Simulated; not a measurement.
**C₂H₇GeN: one molecule under many settings**

Aim: run C₂H₇GeN under a spread of inputs, and see what each costs and gives.

The runs use an electronic-structure code, Gaussian basis; the settings change from run to run.

### Step 1. The molecule

The structure was relaxed beforehand with PBE0-D4 in a triple-zeta def2 set.

SMILES `C[N](C)[GeH]`, 11 atoms, charge 0, spin multiplicity 1.

Atoms are counted from 1 here; the program's logs count them from 0.

Bond lengths: C1–N2 1.445 Å, C1–H5 1.098 Å, C1–H6 1.098 Å, C1–H7 1.091 Å, N2–C3 1.443 Å, N2–Ge4 1.823 Å, C3–H8 1.088 Å, C3–H9 1.098 Å, C3–H10 1.098 Å, Ge4–H11 1.602 Å. Angles: N2–C1–H5 111.1°, N2–C1–H6 111.1°, N2–C1–H7 110.4°, H5–C1–H6 107.4°, H5–C1–H7 108.3°, H6–C1–H7 108.3°, C1–N2–C3 112.4°, C1–N2–Ge4 119.9°, C3–N2–Ge4 127.7°, N2–C3–H8 110.3°, N2–C3–H9 110.9°, N2–C3–H10 110.9°, H8–C3–H9 108.7°, H8–C3–H10 108.7°, H9–C3–H10 107.2°, N2–Ge4–H11 93.2°.

### Step 2. wB97X-V/def2-mTZVPP

This run has charge +1, multiplicity 2, atoms shaken by 0.15 Å.

File in.yaml:

```yaml
crystal:
  periodic: [false, false, false]
  atoms:
    - {symbol: C, position_ang: [-0.403292, 1.226061, -0.348496]}
    - {symbol: N, position_ang: [-0.445830, -0.015855, 0.241542]}
    - {symbol: C, position_ang: [0.887110, -0.574035, 0.174718]}
    - {symbol: Ge, position_ang: [-1.578104, -1.391117, -0.989810]}
    - {symbol: H, position_ang: [0.519547, 1.680658, -0.850906]}
    - {symbol: H, position_ang: [-0.148751, 1.695636, 0.655779]}
    - {symbol: H, position_ang: [-0.878923, 1.605140, -0.902290]}
    - {symbol: H, position_ang: [0.685228, -1.303947, 0.738706]}
    - {symbol: H, position_ang: [0.954690, -0.205245, 1.834767]}
    - {symbol: H, position_ang: [1.936345, -0.274074, 0.002672]}
    - {symbol: H, position_ang: [-0.937286, -2.689723, -0.417502]}
basis:
  gaussian: {orbitals: def2-mTZVPP}
total_charge: 1
magnetization: {spin_polarized: true, initial_magnetization: 1}
hamiltonian: {xc: {name: wB97X-V}}
output: {forces: true}
```

Run with:

```sh
$ dft run in.yaml --threads 4 --pin off --events-out ev --progress --plain --max-ram 10444MiB
```

Log:

```text
Functional definition: wB97X-V
  name "wB97X-V"
  cite "Mardirossian & Head-Gordon, Phys. Chem. Chem. Phys. 16, 9904 (2014) doi:10.1039/C3CP54374A"
  cite "Becke, J. Chem. Phys. 107, 8554 (1997) doi:10.1063/1.475007"
  cite "Vydrov & Van Voorhis, J. Chem. Phys. 133, 244103 (2010) doi:10.1063/1.3521275"
  parameter omega = 0.3/bohr
  parameter cx = 0.167
  parameter cx1 = 0.603
  parameter cx2 = 1.194
  parameter css0 = 0.556
  parameter css1 = -0.257
  parameter cos0 = 1.219
  parameter cos1 = -1.850
  parameter b = 6.0
  parameter c = 0.01
  exchange = spin_sum(e_x_unif_sr(omega)*poly(b97_u_x, 1 - cx, cx1, cx2)) + cx*exact_x_sr(omega) + exact_x_lr(omega)
  correlation = spin_sum(e_c_pw_same_spin*poly(b97_u_same, css0, css1))
      + integral(e_c_pw_opposite_spin*poly(b97_u_opposite, cos0, cos1)) + vv10(b, c)
1240 factors; integrals over basis functions are off by at most 1.1e-3 eV
302 factors; integrals over basis functions are off by at most 7.4e-6 eV
mean field evaluation 1: about -60153.9267 eV, gradient 6.0e1 eV
mean field evaluation 2: about -60072.9669 eV, gradient 1.2e2 eV
mean field evaluation 4: about -60172.6812 eV, gradient 1.1e1 eV
mean field evaluation 8: about -60174.0465 eV, gradient 8.5e-1 eV
mean field evaluation 16: about -60174.2330 eV, gradient 8.4e-2 eV
mean field evaluation 32: about -60174.2331 eV, gradient 1.5e-4 eV
mean field -60174.23314940 eV, -2211.3622806802 hartree, gradient 6.2e-5 eV, S^2 0.821965; 2 other end points of the search recorded, 0 dependent functions left out
the calculation of the forces begins
reference -60174.23314798 eV, -2211.3622806282 hartree; 29, 28 occupied and 104, 105 virtual orbitals, 1240 factors
Total energy: -60174.23314798 eV, -2211.3622806282 hartree
Atom 0 at    -0.403292     1.226061    -0.348496 Å, force    14.941754    -3.441026    14.322211 eV/Å
Atom 1 at    -0.445830    -0.015855     0.241542 Å, force     3.008951    -3.338678    -5.074100 eV/Å
Atom 2 at     0.887110    -0.574035     0.174718 Å, force    -1.837934     5.400304     2.366888 eV/Å
Atom 3 at    -1.578104    -1.391117    -0.989810 Å, force    -0.170365     0.571769     0.311753 eV/Å
Atom 4 at     0.519547     1.680658    -0.850906 Å, force     0.383050    -2.006187     0.462128 eV/Å
Atom 5 at    -0.148751     1.695636     0.655779 Å, force    -1.347735     1.503289    -1.019645 eV/Å
Atom 6 at    -0.878923     1.605140    -0.902290 Å, force   -14.791243     8.738726   -12.687114 eV/Å
Atom 7 at     0.685228    -1.303947     0.738706 Å, force     0.099685    -7.836706     3.453303 eV/Å
Atom 8 at     0.954690    -0.205245     1.834767 Å, force     0.498609    -0.024294    -1.407723 eV/Å
Atom 9 at     1.936345    -0.274074     0.002672 Å, force    -0.960490     0.598343    -1.017924 eV/Å
Atom 10 at    -0.937286    -2.689723    -0.417502 Å, force     0.175718    -0.165539     0.290224 eV/Å
Dipole moment:     0.532974     0.108217     0.160040 e Å
```

Run time: 5.5 s. Hardware: 4 threads of AMD EPYC 9R45, shared host; peak memory 0.6 GiB.

Largest force 21.357 eV/Å, ⟨S²⟩ 0.822.

### Step 3. PBE0/6-31G

This run has a grid of angular degree 11, finite nuclei.

File in.yaml:

```yaml
crystal:
  periodic: [false, false, false]
  atoms:
    - {symbol: C, position_ang: [-0.346093, 1.300431, -0.339492]}
    - {symbol: N, position_ang: [-0.298354, -0.134641, -0.176277]}
    - {symbol: C, position_ang: [0.851545, -0.563699, 0.583445]}
    - {symbol: Ge, position_ang: [-1.607732, -1.175489, -0.901711]}
    - {symbol: H, position_ang: [0.547769, 1.669747, -0.858962]}
    - {symbol: H, position_ang: [-0.393201, 1.808021, 0.632819]}
    - {symbol: H, position_ang: [-1.223998, 1.589179, -0.920050]}
    - {symbol: H, position_ang: [0.849605, -1.646676, 0.691945]}
    - {symbol: H, position_ang: [0.852727, -0.109344, 1.583408]}
    - {symbol: H, position_ang: [1.784235, -0.260957, 0.088611]}
    - {symbol: H, position_ang: [-0.951003, -2.533572, -0.363035]}
basis:
  gaussian: {orbitals: 6-31G, final_grid: {core_spheres: 5, valence_spheres: 4, degree: 11}, nuclear_model: gaussian}
hamiltonian: {xc: {name: PBE0}}
output: {forces: true}
```

The command is unchanged.

Log:

```text
Functional definition: PBE0
  name "PBE0"
  cite "Adamo & Barone, J. Chem. Phys. 110, 6158 (1999) doi:10.1063/1.478522"
  cite "Perdew, Burke & Ernzerhof, Phys. Rev. Lett. 77, 3865 (1996) doi:10.1103/PhysRevLett.77.3865"
  parent pbe
  parameter a = 0.25
  parameter kappa = 0.804
  parameter beta = 0.06672455060314922
  exchange = (1 - a)*pbe_x(kappa = kappa, mu = beta*pi^2/3) + a*exact_x
  correlation = pbe_c(beta = beta)
861 factors; integrals over basis functions are off by at most 3.8e-4 eV
mean field evaluation 1: about -60167.7487 eV, gradient 4.9e1 eV
mean field evaluation 2: about -60145.4319 eV, gradient 1.0e2 eV
mean field evaluation 4: about -60173.4028 eV, gradient 4.4e0 eV
mean field evaluation 8: about -60173.5871 eV, gradient 2.5e-1 eV
mean field evaluation 16: about -60173.5872 eV, gradient 8.5e-5 eV
mean field -60173.58722177 eV, -2211.3385432778 hartree, gradient 6.1e-6 eV, S^2 0.000000; 0 other end points of the search recorded, 0 dependent functions left out
the calculation of the forces begins
reference -60173.58725867 eV, -2211.3385446337 hartree; 29, 29 occupied and 41, 41 virtual orbitals, 861 factors
Total energy: -60173.58725867 eV, -2211.3385446337 hartree
Atom 0 at    -0.346093     1.300431    -0.339492 Å, force     0.009979     0.395607    -0.029622 eV/Å
Atom 1 at    -0.298354    -0.134641    -0.176277 Å, force    -0.230077    -0.276095    -0.121322 eV/Å
Atom 2 at     0.851545    -0.563699     0.583445 Å, force     0.394193    -0.035227     0.253945 eV/Å
Atom 3 at    -1.607732    -1.175489    -0.901711 Å, force    -0.231518     0.093937    -0.152311 eV/Å
Atom 4 at     0.547769     1.669747    -0.858962 Å, force     0.042702     0.034467    -0.104111 eV/Å
Atom 5 at    -0.393201     1.808021     0.632819 Å, force    -0.070548     0.051869     0.077649 eV/Å
Atom 6 at    -1.223998     1.589179    -0.920050 Å, force    -0.049216     0.124008    -0.042418 eV/Å
Atom 7 at     0.849605    -1.646676     0.691945 Å, force     0.077639    -0.112841     0.055776 eV/Å
Atom 8 at     0.852727    -0.109344     1.583408 Å, force    -0.054553    -0.016316     0.076944 eV/Å
Atom 9 at     1.784235    -0.260957     0.088611 Å, force     0.044682    -0.033341    -0.077429 eV/Å
Atom 10 at    -0.951003    -2.533572    -0.363035 Å, force     0.066716    -0.226068     0.062899 eV/Å
Dipole moment:     0.337265     0.229357     0.189821 e Å
```

Wall time 0.45 s (4 threads of AMD EPYC 9R45, shared host); peak memory 0.48 GiB.

Largest force 0.470 eV/Å, dipole 2.16 D.

### Step 4. B3LYP/def2-SVP

This run has D3(BJ) dispersion.

Edit in.yaml of step 3 so:

```diff
@@ -15,4 +15,4 @@
 basis:
-  gaussian: {orbitals: 6-31G, final_grid: {core_spheres: 5, valence_spheres: 4, degree: 11}, nuclear_model: gaussian}
-hamiltonian: {xc: {name: PBE0}}
+  gaussian: {orbitals: def2-SVP}
+hamiltonian: {xc: {name: B3LYP}, dispersion: d3bj}
 output: {forces: true}
```

Same command.

Log:

```text
Functional definition: B3LYP
  name "B3LYP"
  cite "Stephens, Devlin, Chabalowski & Frisch, J. Phys. Chem. 98, 11623 (1994) doi:10.1021/j100096a001"
  cite "Becke, Phys. Rev. A 38, 3098 (1988) doi:10.1103/PhysRevA.38.3098"
  cite "Lee, Yang & Parr, Phys. Rev. B 37, 785 (1988) doi:10.1103/PhysRevB.37.785"
  cite "Vosko, Wilk & Nusair, Can. J. Phys. 58, 1200 (1980) doi:10.1139/p80-159"
  parameter a0 = 0.2
  parameter ax = 0.72
  parameter ac = 0.81
  exchange = (1 - a0 - ax)*slater_x + ax*b88_x + a0*exact_x
  correlation = (1 - ac)*vwn_rpa_c + ac*lyp_c
1112 factors; integrals over basis functions are off by at most 1.5e-3 eV
mean field evaluation 1: about -60179.0107 eV, gradient 5.8e1 eV
mean field evaluation 2: about -60144.0294 eV, gradient 1.2e2 eV
mean field evaluation 4: about -60187.2759 eV, gradient 6.2e0 eV
mean field evaluation 8: about -60187.4832 eV, gradient 5.8e-1 eV
mean field evaluation 16: about -60187.4843 eV, gradient 3.2e-5 eV
mean field -60187.48426035 eV, -2211.8492500258 hartree, gradient 3.2e-5 eV, S^2 0.000000; 0 other end points of the search recorded, 0 dependent functions left out
the calculation of the forces begins
reference -60187.48449386 eV, -2211.8492586071 hartree; 29, 29 occupied and 80, 80 virtual orbitals, 1112 factors
Total energy: -60187.89581632 eV, -2211.8643744288 hartree
Atom 0 at    -0.346093     1.300431    -0.339492 Å, force    -0.031399    -0.048150    -0.016444 eV/Å
Atom 1 at    -0.298354    -0.134641    -0.176277 Å, force     0.067215     0.060736     0.036106 eV/Å
Atom 2 at     0.851545    -0.563699     0.583445 Å, force    -0.054156    -0.032541    -0.029020 eV/Å
Atom 3 at    -1.607732    -1.175489    -0.901711 Å, force    -0.341156    -0.193754    -0.195373 eV/Å
Atom 4 at     0.547769     1.669747    -0.858962 Å, force     0.239200     0.133110    -0.136442 eV/Å
Atom 5 at    -0.393201     1.808021     0.632819 Å, force    -0.006027     0.169598     0.254346 eV/Å
Atom 6 at    -1.223998     1.589179    -0.920050 Å, force    -0.231632     0.114463    -0.156129 eV/Å
Atom 7 at     0.849605    -1.646676     0.691945 Å, force     0.032706    -0.302717     0.049554 eV/Å
Atom 8 at     0.852727    -0.109344     1.583408 Å, force     0.028809     0.113249     0.278534 eV/Å
Atom 9 at     1.784235    -0.260957     0.088611 Å, force     0.271328     0.076590    -0.109458 eV/Å
Atom 10 at    -0.951003    -2.533572    -0.363035 Å, force     0.025112    -0.090584     0.024328 eV/Å
Dipole moment:     0.268711     0.243660     0.145620 e Å
```

Run time: 0.75 s. Hardware: 4 threads of AMD EPYC 9R45, shared host; peak memory 0.48 GiB.

Largest force 0.438 eV/Å, dipole 1.88 D.

### Step 5. SVWN5/def2-mTZVP

Set apart from the defaults: the search for lower states set to light.

Edit in.yaml of step 4 so:

```diff
@@ -15,4 +15,4 @@
 basis:
-  gaussian: {orbitals: def2-SVP}
-hamiltonian: {xc: {name: B3LYP}, dispersion: d3bj}
-output: {forces: true}
+  gaussian: {orbitals: def2-mTZVP}
+hamiltonian: {xc: {name: SVWN5}}
+scf: {lower_state_search: light}
```

The command is unchanged.

Log:

```text
Functional definition: SVWN5
  name "SVWN5"
  cite "Dirac, Proc. Camb. Phil. Soc. 26, 376 (1930) doi:10.1017/S0305004100016108"
  cite "Slater, Phys. Rev. 81, 385 (1951) doi:10.1103/PhysRev.81.385"
  cite "Vosko, Wilk & Nusair, Can. J. Phys. 58, 1200 (1980) doi:10.1139/p80-159"
  exchange = slater_x
  correlation = vwn5_c
1157 factors; their error is unknown
mean field evaluation 1: about -60061.6936 eV, gradient 8.7e1 eV
mean field evaluation 2: about -59967.1782 eV, gradient 2.0e2 eV
mean field evaluation 4: about -60076.8656 eV, gradient 2.9e1 eV
mean field evaluation 8: about -60078.4564 eV, gradient 1.9e-1 eV
mean field evaluation 16: about -60078.3934 eV, gradient 3.1e-4 eV
mean field -60078.39337587 eV, -2207.8402339654 hartree, gradient 7.6e-5 eV, S^2 0.000000; 0 other end points of the search recorded, 0 dependent functions left out
reference -60078.39341449 eV, -2207.8402353847 hartree; 29, 29 occupied and 85, 85 virtual orbitals, 1157 factors
Total energy: -60078.39341449 eV, -2207.8402353847 hartree
```

Run time: 0.3 s. Hardware: 4 threads of AMD EPYC 9R45, shared host; peak memory 0.48 GiB.

### Step 6. wB97X-V/x2c-TZVPPall

Set apart from the defaults: coordinates scaled by 1.05, density fitting with def2-universal-jkfit, high accuracy.

File in.yaml:

```yaml
crystal:
  periodic: [false, false, false]
  atoms:
    - {symbol: C, position_ang: [-0.363397, 1.365453, -0.356466]}
    - {symbol: N, position_ang: [-0.313271, -0.141374, -0.185090]}
    - {symbol: C, position_ang: [0.894122, -0.591883, 0.612617]}
    - {symbol: Ge, position_ang: [-1.688119, -1.234264, -0.946796]}
    - {symbol: H, position_ang: [0.575158, 1.753234, -0.901910]}
    - {symbol: H, position_ang: [-0.412861, 1.898422, 0.664459]}
    - {symbol: H, position_ang: [-1.285198, 1.668638, -0.966053]}
    - {symbol: H, position_ang: [0.892085, -1.729010, 0.726542]}
    - {symbol: H, position_ang: [0.895363, -0.114811, 1.662578]}
    - {symbol: H, position_ang: [1.873447, -0.274005, 0.093041]}
    - {symbol: H, position_ang: [-0.998553, -2.660251, -0.381187]}
basis:
  gaussian: {orbitals: x2c-TZVPPall, fitting: {mean_field: def2-universal-jkfit}}
hamiltonian: {xc: {name: wB97X-V}}
accuracy: high
```

Launched as before.

Log:

```text
Functional definition: wB97X-V
  name "wB97X-V"
  cite "Mardirossian & Head-Gordon, Phys. Chem. Chem. Phys. 16, 9904 (2014) doi:10.1039/C3CP54374A"
  cite "Becke, J. Chem. Phys. 107, 8554 (1997) doi:10.1063/1.475007"
  cite "Vydrov & Van Voorhis, J. Chem. Phys. 133, 244103 (2010) doi:10.1063/1.3521275"
  parameter omega = 0.3/bohr
  parameter cx = 0.167
  parameter cx1 = 0.603
  parameter cx2 = 1.194
  parameter css0 = 0.556
  parameter css1 = -0.257
  parameter cos0 = 1.219
  parameter cos1 = -1.850
  parameter b = 6.0
  parameter c = 0.01
  exchange = spin_sum(e_x_unif_sr(omega)*poly(b97_u_x, 1 - cx, cx1, cx2)) + cx*exact_x_sr(omega) + exact_x_lr(omega)
  correlation = spin_sum(e_c_pw_same_spin*poly(b97_u_same, css0, css1))
      + integral(e_c_pw_opposite_spin*poly(b97_u_opposite, cos0, cos1)) + vv10(b, c)
619 factors; integrals over basis functions are off by at most 1.2e0 eV
619 factors; integrals over basis functions are off by at most 2.4e-6 eV
mean field evaluation 1: about -60780.9810 eV, gradient 4.6e1 eV
mean field evaluation 2: about -60777.1090 eV, gradient 6.4e1 eV
mean field evaluation 4: about -60785.7432 eV, gradient 2.7e0 eV
mean field evaluation 8: about -60785.7715 eV, gradient 7.7e-2 eV
mean field evaluation 16: about -60785.7716 eV, gradient 4.7e-5 eV
mean field -60785.77155135 eV, -2233.8359024364 hartree, gradient 7.9e-8 eV, S^2 0.000000; 0 other end points of the search recorded, 0 dependent functions left out
reference -60785.77155116 eV, -2233.8359024293 hartree; 29, 29 occupied and 210, 210 virtual orbitals, 619 factors
Total energy: -60785.77155116 eV, -2233.8359024293 hartree
Relativity: scalar
```

Run time: 8 s. Hardware: 4 threads of AMD EPYC 9R45, shared host; peak memory 0.88 GiB.

### Step 7. HSE06/cc-pVDZ

This run has finite nuclei, D4 dispersion.

File in.yaml:

```yaml
crystal:
  periodic: [false, false, false]
  atoms:
    - {symbol: C, position_ang: [-0.346093, 1.300431, -0.339492]}
    - {symbol: N, position_ang: [-0.298354, -0.134641, -0.176277]}
    - {symbol: C, position_ang: [0.851545, -0.563699, 0.583445]}
    - {symbol: Ge, position_ang: [-1.607732, -1.175489, -0.901711]}
    - {symbol: H, position_ang: [0.547769, 1.669747, -0.858962]}
    - {symbol: H, position_ang: [-0.393201, 1.808021, 0.632819]}
    - {symbol: H, position_ang: [-1.223998, 1.589179, -0.920050]}
    - {symbol: H, position_ang: [0.849605, -1.646676, 0.691945]}
    - {symbol: H, position_ang: [0.852727, -0.109344, 1.583408]}
    - {symbol: H, position_ang: [1.784235, -0.260957, 0.088611]}
    - {symbol: H, position_ang: [-0.951003, -2.533572, -0.363035]}
basis:
  gaussian: {orbitals: cc-pVDZ, nuclear_model: gaussian}
hamiltonian: {xc: {name: HSE06}, dispersion: d4}
```

Same command.

Log:

```text
Functional definition: HSE06
  name "HSE06"
  cite "Heyd, Scuseria & Ernzerhof, J. Chem. Phys. 118, 8207 (2003) doi:10.1063/1.1564060"
  cite "Krukau, Vydrov, Izmaylov & Scuseria, J. Chem. Phys. 125, 224106 (2006) doi:10.1063/1.2404663"
  cite "Heyd & Scuseria, J. Chem. Phys. 120, 7274 (2004) doi:10.1063/1.1668634"
  cite "Ernzerhof & Perdew, J. Chem. Phys. 109, 3313 (1998) doi:10.1063/1.476928"
  cite "Perdew, Burke & Ernzerhof, Phys. Rev. Lett. 77, 3865 (1996) doi:10.1103/PhysRevLett.77.3865"
  parent pbe
  parameter a = 0.25
  parameter omega = 0.11/bohr
  # The whole range is PBE's own exchange, as in plane waves. The composition of these papers is wPBEh.
  exchange = pbe_x - a*pbe_x_sr(omega) + a*exact_x_sr(omega)
  correlation = pbe_c
1028 factors; integrals over basis functions are off by at most 1.2e-3 eV
90 factors; integrals over basis functions are off by at most 4.1e-7 eV
mean field evaluation 1: about -60175.7744 eV, gradient 5.3e1 eV
mean field evaluation 2: about -60144.2891 eV, gradient 1.1e2 eV
mean field evaluation 4: about -60182.9115 eV, gradient 5.1e0 eV
mean field evaluation 8: about -60183.1249 eV, gradient 5.8e-1 eV
mean field evaluation 16: about -60183.1261 eV, gradient 1.8e-4 eV
mean field -60183.12612142 eV, -2211.6890913741 hartree, gradient 1.9e-5 eV, S^2 0.000000; 0 other end points of the search recorded, 0 dependent functions left out
reference -60183.12615607 eV, -2211.6890926475 hartree; 29, 29 occupied and 75, 75 virtual orbitals, 1028 factors
Total energy: -60183.30617526 eV, -2211.6957082306 hartree
```

Run time: 0.7 s. Hardware: 4 threads of AMD EPYC 9R45, shared host; peak memory 0.48 GiB.

### Step 8. PBE0/def2-SVP

Set apart from the defaults: D3(BJ) dispersion, the search for lower states set to full.

Edit in.yaml of step 7 so:

```diff
@@ -15,3 +15,4 @@
 basis:
-  gaussian: {orbitals: cc-pVDZ, nuclear_model: gaussian}
-hamiltonian: {xc: {name: HSE06}, dispersion: d4}
+  gaussian: {orbitals: def2-SVP}
+hamiltonian: {xc: {name: PBE0}, dispersion: d3bj}
+scf: {lower_state_search: full}
```

Same command.

Log:

```text
Functional definition: PBE0
  name "PBE0"
  cite "Adamo & Barone, J. Chem. Phys. 110, 6158 (1999) doi:10.1063/1.478522"
  cite "Perdew, Burke & Ernzerhof, Phys. Rev. Lett. 77, 3865 (1996) doi:10.1103/PhysRevLett.77.3865"
  parent pbe
  parameter a = 0.25
  parameter kappa = 0.804
  parameter beta = 0.06672455060314922
  exchange = (1 - a)*pbe_x(kappa = kappa, mu = beta*pi^2/3) + a*exact_x
  correlation = pbe_c(beta = beta)
1112 factors; integrals over basis functions are off by at most 1.5e-3 eV
mean field evaluation 1: about -60167.7810 eV, gradient 5.2e1 eV
mean field evaluation 2: about -60167.9533 eV, gradient 5.2e1 eV
mean field evaluation 4: about -60173.5959 eV, gradient 2.0e1 eV
mean field evaluation 8: about -60174.5329 eV, gradient 1.2e0 eV
mean field evaluation 16: about -60174.5370 eV, gradient 1.9e-4 eV
mean field -60174.53700021 eV, -2211.3734469916 hartree, gradient 2.4e-5 eV, S^2 0.000000; 0 other end points of the search recorded, 0 dependent functions left out
reference -60174.53702627 eV, -2211.3734479491 hartree; 29, 29 occupied and 80, 80 virtual orbitals, 1112 factors
Total energy: -60174.74045561 eV, -2211.3809238396 hartree
```

Wall time 0.6 s (4 threads of AMD EPYC 9R45, shared host); peak memory 0.48 GiB.

(Part 1 of 2 ends here.)
